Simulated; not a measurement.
KCo2As2: single point with PBEsol

KCo2As2:

```
As Co K
1.0
    -1.86997    1.86997    6.81991
     1.86997   -1.86997    6.81991
     1.86997    1.86997   -6.81991
As Co K
2 2 1
Direct
  0.65345 0.65345 0.00000
  0.34655 0.34655 0.00000
  0.25000 0.75000 0.50000
  0.75000 0.25000 0.50000
  0.00000 0.00000 0.00000
```

The cell is a database's computed one.

- Program: an electronic-structure code
- Task: single point
- Functional: PBEsol
- Potentials or basis: built-in PAW
- Cutoff: 420 eV (not typed: the program's choice for these potentials)
- k mesh: 10 × 10 × 10
- Occupations: fermi-dirac, width 0.05 eV
- Spin: collinear spin, ferromagnetic start
- Starting moments: [0.0, 0.0, 2.0, 2.0, 0.0] μB

```json
{
  "Pressure": "-1.2 GPa",
  "Band gap on the k mesh": "none (metal or under the smearing width)",
  "Net moment": "0.00 μB per cell",
  "Absolute moment": "0.00 μB per cell"
}
```

Stress tensor (GPa, compression positive):
```
-1.32  0.00  0.00
 0.00 -1.32  0.00
 0.00  0.00 -1.02
```

Levels at points of the mesh, in eV from the Fermi level:
Spin up:
```tsv
k point	band 34	band 35	band 36	band 37	band 38	band 39
(0.00, 0.00, 0.00)	-0.85	-0.40	-0.40	-0.22	1.79	2.67
(0.00, 0.00, -0.50)	-1.96	-1.22	-1.15	-1.10	-1.10	0.20
(0.00, -0.50, 0.00)	-1.74	-1.50	-1.40	0.69	0.70	1.72
(-0.50, -0.50, -0.50)	-0.60	-0.45	-0.36	-0.36	-0.22	2.58
```
Spin down:
| k point | band 32 | band 33 | band 34 | band 35 | band 36 | band 37 | band 38 | band 39 | band 40 | band 41 |
| --- | --- | --- | --- | --- | --- | --- | --- | --- | --- | --- |
| (0.00, 0.00, 0.00) | -1.41 | -1.37 | -0.85 | -0.40 | -0.40 | -0.22 | 1.79 | 2.67 | 2.67 | 3.11 |
| (0.00, 0.00, -0.50) | -2.35 | -2.35 | -1.96 | -1.22 | -1.15 | -1.10 | -1.10 | 0.20 | 0.23 | 3.74 |
| (0.00, -0.50, 0.00) | -2.01 | -1.76 | -1.74 | -1.50 | -1.40 | 0.69 | 0.70 | 1.72 | 1.99 | 3.53 |
| (-0.50, -0.50, -0.50) | -1.43 | -0.85 | -0.60 | -0.45 | -0.36 | -0.36 | -0.22 | 2.58 | 2.58 | 3.44 |

It took 47 s on 2 threads of Arm Neoverse V2, on a shared host, peak memory 0.84 GiB.

Caveat: the starting moments collapsed, and a magnetic state may lie lower; the PAW data sets come from PBE, with cores solved anew for the run's functional, which leaves a small shift of forces and pressure; the starting moments weren't kept.
